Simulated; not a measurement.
# CH₃Au (SMILES [CH3][Au]): functionals against CCSD(T) at one geometry

The atoms stand at a structure displaced at random from a GFN2-xTB minimum. How far do the functionals agree with CCSD(T) there?

The runs use an electronic-structure code, Gaussian basis; single points in def2-TZVPP.

Cores are frozen in the correlated methods. Filled d shells of the heavier atoms are correlated. Core potentials replace the inner electrons past krypton, and spin-orbit coupling is left out.

## (1) The system as given

SMILES `[CH3][Au]`, 5 atoms, charge 0, spin multiplicity 1.

Atoms are counted from 1 here; the program's logs count them from 0.

Bond lengths: C1–Au2 2.169 Å, C1–H3 1.106 Å, C1–H4 1.160 Å, C1–H5 1.124 Å. Angles: Au2–C1–H3 110.9°, Au2–C1–H4 108.7°, Au2–C1–H5 108.3°, H3–C1–H4 110.6°, H3–C1–H5 111.3°, H4–C1–H5 107.0°.

As a file:

```xyz
5

C    -0.1850    0.0222   -0.0606
Au    1.8201   -0.4514    0.6160
H    -0.9430   -0.4178    0.6132
H    -0.3172   -0.3792   -1.1405
H    -0.2843    1.1405   -0.1122
```

## (2) CCSD(T)/def2-TZVPP

run/in.yaml

```yaml
crystal:
  periodic: [false, false, false]
  atoms:
    - {symbol: C, position_ang: [-0.185000, 0.022200, -0.060600]}
    - {symbol: Au, position_ang: [1.820100, -0.451400, 0.616000]}
    - {symbol: H, position_ang: [-0.943000, -0.417800, 0.613200]}
    - {symbol: H, position_ang: [-0.317200, -0.379200, -1.140500]}
    - {symbol: H, position_ang: [-0.284300, 1.140500, -0.112200]}
basis:
  gaussian: {orbitals: def2-TZVPP}
correlation: {method: ccsd_t}
output: {forces: true}
```

No record of the launch command was kept for these runs.

The log of the run (excerpt; [...] marks lines left out):

```text
Functional definition: HF
  name "HF"
  cite "Fock, Z. Phys. 61, 126 (1930) doi:10.1007/BF01340294"
  parent pbe
[...]
812 factors; integrals over basis functions are off by at most 8.7e-4 eV
[...]
mean field -4745.43470180 eV, -174.3915087200 hartree, gradient 1.4e-6 eV, S^2 0.000000; 0 other end points of the search recorded, 0 dependent functions left out
1 core orbitals not correlated: weight in the atoms' cores, before any rotation towards them, 1.000 or more for the frozen orbitals, at most 0.000 for the correlated occupied ones
reference -4745.43470180 eV, -174.3915087200 hartree; 13, 13 occupied and 115, 115 virtual orbitals, 812 factors
second order -22.08716953 eV of doubles, -0.00000000 eV of singles
cycle   1  -20.48276700 eV  change     1.6e0 eV  update   1.4e-1
[...]
cycle  13  -21.27055385 eV  change    3.7e-6 eV  update   2.8e-6
perturbative correction -0.83770565 eV, -0.0307851148 hartree
[...]
Total energy: -4767.54296130 eV, -175.2039722710 hartree
Atom 0 at    -0.185000     0.022200    -0.060600 Å, force     0.561384     0.041927    -1.307588 eV/Å
Atom 1 at     1.820100    -0.451400     0.616000 Å, force    -1.885376     0.411661    -0.608938 eV/Å
Atom 2 at    -0.943000    -0.417800     0.613200 Å, force     0.633933     0.158044    -0.242816 eV/Å
Atom 3 at    -0.317200    -0.379200    -1.140500 Å, force     0.417387     0.455476     1.883142 eV/Å
Atom 4 at    -0.284300     1.140500    -0.112200 Å, force     0.272673    -1.067108     0.276200 eV/Å
Dipole moment:     0.094439    -0.015947     0.028313 e Å
```

Wall time 55 s (4 threads, shared host); peak memory 1.3 GiB.

## (3) PBE0-D4/def2-TZVPP

run/in.yaml: that of step 2 with these lines changed.

```diff
@@ -10,3 +10,3 @@
   gaussian: {orbitals: def2-TZVPP}
-correlation: {method: ccsd_t}
-output: {forces: true}
+hamiltonian: {xc: pbe0, dispersion: d4}
+output: {forces: true, orbitals: {seedname: orbitals}}
```

The log in run was not kept; the run's report gives a total energy of -4777.953900 eV.

Run time: 0.86 s. Hardware: 4 threads, shared host; peak memory 0.19 GiB.

## (4) wB97M-V/def2-TZVPP

run/in.yaml: that of step 3 with these lines changed.

```diff
@@ -10,3 +10,3 @@
   gaussian: {orbitals: def2-TZVPP}
-hamiltonian: {xc: pbe0, dispersion: d4}
-output: {forces: true, orbitals: {seedname: orbitals}}
+hamiltonian: {xc: {name: wB97M-V}}
+output: {forces: true}
```

The log of the run (excerpt; [...] marks lines left out):

```text
Functional definition: wB97M-V
  name "wB97M-V"
  cite "Mardirossian & Head-Gordon, J. Chem. Phys. 144, 214110 (2016) doi:10.1063/1.4952647"
  cite "Becke, J. Chem. Phys. 107, 8554 (1997) doi:10.1063/1.475007"
  cite "Vydrov & Van Voorhis, J. Chem. Phys. 133, 244103 (2010) doi:10.1063/1.3521275"
  # Of w^i u^j: cxij and so on, Table III.
[...]
  gx(w, u) = 1 - cx + cx01*u + cx10*w
  gss(w, u) = css00 + css04*u^4 + css10*w + css20*w^2 + css43*w^4*u^3
  gos(w, u) = cos00 + cos10*w + (cos20 + cos21*u)*w^2 + (cos60 + cos61*u)*w^6
[...]
      + integral(e_c_pw_mod_opposite_spin*gos(b97_w_opposite, b97_u_opposite)) + vv10(b, c)
733 factors; their error is unknown
171 factors; integrals over basis functions are off by at most 1.4e-5 eV
[...]
mean field -4776.13037951 eV, -175.5195540695 hartree, gradient 3.9e-5 eV, S^2 0.000000; 0 other end points of the search recorded, 0 dependent functions left out
[...]
reference -4776.13042292 eV, -175.5195556649 hartree; 14, 14 occupied and 115, 115 virtual orbitals, 733 factors
Total energy: -4776.13042292 eV, -175.5195556649 hartree
Atom 0 at    -0.185000     0.022200    -0.060600 Å, force     0.525705     0.045952    -1.317849 eV/Å
Atom 1 at     1.820100    -0.451400     0.616000 Å, force    -1.689317     0.365942    -0.543629 eV/Å
Atom 2 at    -0.943000    -0.417800     0.613200 Å, force     0.612766     0.219700    -0.333152 eV/Å
Atom 3 at    -0.317200    -0.379200    -1.140500 Å, force     0.350943     0.510921     1.944768 eV/Å
Atom 4 at    -0.284300     1.140500    -0.112200 Å, force     0.199903    -1.142515     0.249862 eV/Å
Dipole moment:     0.197692    -0.039881     0.062855 e Å
```

Run time: 3.1 s. Hardware: 4 threads, shared host; peak memory 0.26 GiB.

## (5) r2SCAN-D4/def2-TZVPP

run/in.yaml: that of step 4 with these lines changed.

```diff
@@ -10,3 +10,3 @@
   gaussian: {orbitals: def2-TZVPP}
-hamiltonian: {xc: {name: wB97M-V}}
+hamiltonian: {xc: r2scan, dispersion: d4}
 output: {forces: true}
```

The log in run was not kept; the run's report gives a total energy of -4780.369749 eV.

Run time: 1.5 s. Hardware: 4 threads, shared host; peak memory 0.14 GiB.

## (6) PBE-D4/def2-TZVPP

run/in.yaml: that of step 5 with these lines changed.

```diff
@@ -10,3 +10,3 @@
   gaussian: {orbitals: def2-TZVPP}
-hamiltonian: {xc: r2scan, dispersion: d4}
+hamiltonian: {xc: pbe, dispersion: d4}
 output: {forces: true}
```

The log of the run (excerpt; [...] marks lines left out):

```text
Functional definition: PBE
  name "PBE"
  cite "Perdew, Burke & Ernzerhof, Phys. Rev. Lett. 77, 3865 (1996) doi:10.1103/PhysRevLett.77.3865"
[... 1 set-up line as earlier in the session ...]
[...]
730 factors; their error is unknown
[...]
mean field -4779.13462159 eV, -175.6299579296 hartree, gradient 5.0e-5 eV, S^2 0.000000; 0 other end points of the search recorded, 0 dependent functions left out
[...]
reference -4779.13465819 eV, -175.6299592747 hartree; 14, 14 occupied and 115, 115 virtual orbitals, 730 factors
Total energy: -4779.20009623 eV, -175.6323640784 hartree
Atom 0 at    -0.185000     0.022200    -0.060600 Å, force     0.517552     0.038189    -1.306191 eV/Å
Atom 1 at     1.820100    -0.451400     0.616000 Å, force    -1.699359     0.369819    -0.546622 eV/Å
Atom 2 at    -0.943000    -0.417800     0.613200 Å, force     0.481685     0.041919    -0.067408 eV/Å
Atom 3 at    -0.317200    -0.379200    -1.140500 Å, force     0.416777     0.364146     1.650782 eV/Å
Atom 4 at    -0.284300     1.140500    -0.112200 Å, force     0.283345    -0.814073     0.269439 eV/Å
Dipole moment:     0.007024     0.004676    -0.002373 e Å
```

It took 0.8 s on 4 threads, shared host; peak memory 0.12 GiB.

## (7) BLYP-D4/def2-TZVPP

run/in.yaml: that of step 6 with these lines changed.

```diff
@@ -10,3 +10,3 @@
   gaussian: {orbitals: def2-TZVPP}
-hamiltonian: {xc: pbe, dispersion: d4}
+hamiltonian: {xc: {name: BLYP}, dispersion: d4}
 output: {forces: true}
```

The log of the run (excerpt; [...] marks lines left out):

```text
Functional definition: BLYP
  name "BLYP"
  cite "Becke, Phys. Rev. A 38, 3098 (1988) doi:10.1103/PhysRevA.38.3098"
  cite "Lee, Yang & Parr, Phys. Rev. B 37, 785 (1988) doi:10.1103/PhysRevB.37.785"
[...]
730 factors; their error is unknown
[...]
mean field -4778.63877592 eV, -175.6117359375 hartree, gradient 4.2e-5 eV, S^2 0.000000; 0 other end points of the search recorded, 0 dependent functions left out
[...]
reference -4778.63906348 eV, -175.6117465049 hartree; 14, 14 occupied and 115, 115 virtual orbitals, 730 factors
Total energy: -4778.78786536 eV, -175.6172148733 hartree
Atom 0 at    -0.185000     0.022200    -0.060600 Å, force     0.135901     0.139547    -1.415606 eV/Å
Atom 1 at     1.820100    -0.451400     0.616000 Å, force    -1.366884     0.290093    -0.431821 eV/Å
Atom 2 at    -0.943000    -0.417800     0.613200 Å, force     0.529940     0.070532    -0.110344 eV/Å
Atom 3 at    -0.317200    -0.379200    -1.140500 Å, force     0.416221     0.372083     1.681542 eV/Å
Atom 4 at    -0.284300     1.140500    -0.112200 Å, force     0.284823    -0.872254     0.276229 eV/Å
Dipole moment:    -0.014272     0.009573    -0.008822 e Å
```

Wall time 0.85 s (4 threads, shared host); peak memory 0.12 GiB.

## (8) CAM-B3LYP-D4/def2-TZVPP

run/in.yaml: that of step 7 with these lines changed.

```diff
@@ -10,3 +10,3 @@
   gaussian: {orbitals: def2-TZVPP}
-hamiltonian: {xc: {name: BLYP}, dispersion: d4}
+hamiltonian: {xc: {name: CAM-B3LYP}, dispersion: d4}
 output: {forces: true}
```

The log of the run (excerpt; [...] marks lines left out):

```text
Functional definition: CAM-B3LYP
  name "CAM-B3LYP"
  cite "Yanai, Tew & Handy, Chem. Phys. Lett. 393, 51 (2004) doi:10.1016/j.cplett.2004.06.011"
  cite "Iikura, Tsuneda, Yanai & Hirao, J. Chem. Phys. 115, 3540 (2001) doi:10.1063/1.1383587"
[... 2 set-up lines as earlier in the session ...]
  cite "Vosko, Wilk & Nusair, Can. J. Phys. 58, 1200 (1980) doi:10.1139/p80-159"
[...]
  # Exact exchange under (alpha + beta erf(omega r))/r, Becke's under what is left of 1/r.
[...]
738 factors; their error is unknown
172 factors; integrals over basis functions are off by at most 1.1e-4 eV
[...]
mean field -4777.41646894 eV, -175.5668169844 hartree, gradient 2.6e-5 eV, S^2 0.000000; 0 other end points of the search recorded, 0 dependent functions left out
[...]
reference -4777.41657379 eV, -175.5668208374 hartree; 14, 14 occupied and 115, 115 virtual orbitals, 738 factors
Total energy: -4777.47150352 eV, -175.5688394678 hartree
Atom 0 at    -0.185000     0.022200    -0.060600 Å, force     0.440042     0.076323    -1.367232 eV/Å
Atom 1 at     1.820100    -0.451400     0.616000 Å, force    -1.714686     0.371036    -0.549448 eV/Å
Atom 2 at    -0.943000    -0.417800     0.613200 Å, force     0.652933     0.208767    -0.315904 eV/Å
Atom 3 at    -0.317200    -0.379200    -1.140500 Å, force     0.385326     0.498687     1.962985 eV/Å
Atom 4 at    -0.284300     1.140500    -0.112200 Å, force     0.236386    -1.154813     0.269598 eV/Å
Dipole moment:     0.134191    -0.024899     0.040578 e Å
```

Run time: 1.1 s. Hardware: 4 threads, shared host; peak memory 0.2 GiB.

## (9) Comparison

```tsv
method	RMS force component (eV/Å)	RMS error against CCSD(T) (eV/Å)	angle to CCSD(T) forces (°)	dipole (D)
CCSD(T)	0.888	reference	reference	0.48
PBE0-D4	0.879	0.030	1.9	0.50
wB97M-V	0.872	0.074	4.7	1.01
r2SCAN-D4	0.890	0.022	1.4	0.15
PBE-D4	0.791	0.125	5.5	0.04
BLYP-D4	0.754	0.206	11.0	0.09
CAM-B3LYP-D4	0.884	0.073	4.7	0.68
```

Energy less the free neutral atoms in their ground states at the same level (atoms from separate runs):

Differences are taken before rounding.

```tsv
method	rung	energy less atoms (kJ/mol)	from CCSD(T) (kJ/mol)
PBE-D4	GGA	-1553.1	-59.1
BLYP-D4	GGA	-1529.2	-35.1
r2SCAN-D4	meta-GGA	-1532.5	-38.5
PBE0-D4	hybrid	-1511.8	-17.7
CAM-B3LYP-D4	range-separated hybrid	-1508.8	-14.8
wB97M-V	range-separated hybrid	-1503.3	-9.3
Hartree-Fock	wavefunction	-1075.9	+418.1
MP2	wavefunction	-1504.7	-10.7
CCSD	wavefunction	-1464.7	+29.3
CCSD(T)	wavefunction	-1494.0	0
```

Cost and force error (times from a shared host):

```tsv
method	time	RMS force error (eV/Å)
CCSD(T)	55 s	0
PBE0-D4	0.86 s	0.030
wB97M-V	3.1 s	0.074
r2SCAN-D4	1.5 s	0.022
PBE-D4	0.8 s	0.125
BLYP-D4	0.85 s	0.206
CAM-B3LYP-D4	1.1 s	0.073
```

## (10) Results

```
                                  quantity                                                                                                value
energy less free atoms, CCSD(T)/def2-TZVPP                                                                                       -1494.0 kJ/mol
                       RMS force component                                                                 0.754 to 0.890 eV/Å over the methods
                           RMS force error  PBE0-D4 0.030, wB97M-V 0.074, r2SCAN-D4 0.022, PBE-D4 0.125, BLYP-D4 0.206, CAM-B3LYP-D4 0.073 eV/Å
                    HOMO and LUMO, PBE0-D4                                                                                   -7.05 and -2.36 eV
                             T1 diagnostic                                                                                                0.024
```

What this shows: Against CCSD(T) the functionals' energies less atoms differ by -59.1 to -9.3 kJ/mol, PBE-D4 by -59.1 kJ/mol. A larger basis would deepen the CCSD(T) value, while the functionals are nearly converged already, so the order here is not reliable. On forces the order runs from r2SCAN-D4 to BLYP-D4. Frozen-core CCSD(T) forces in triple zeta carry basis errors of their own, and this is one geometry, so small gaps rank nothing.
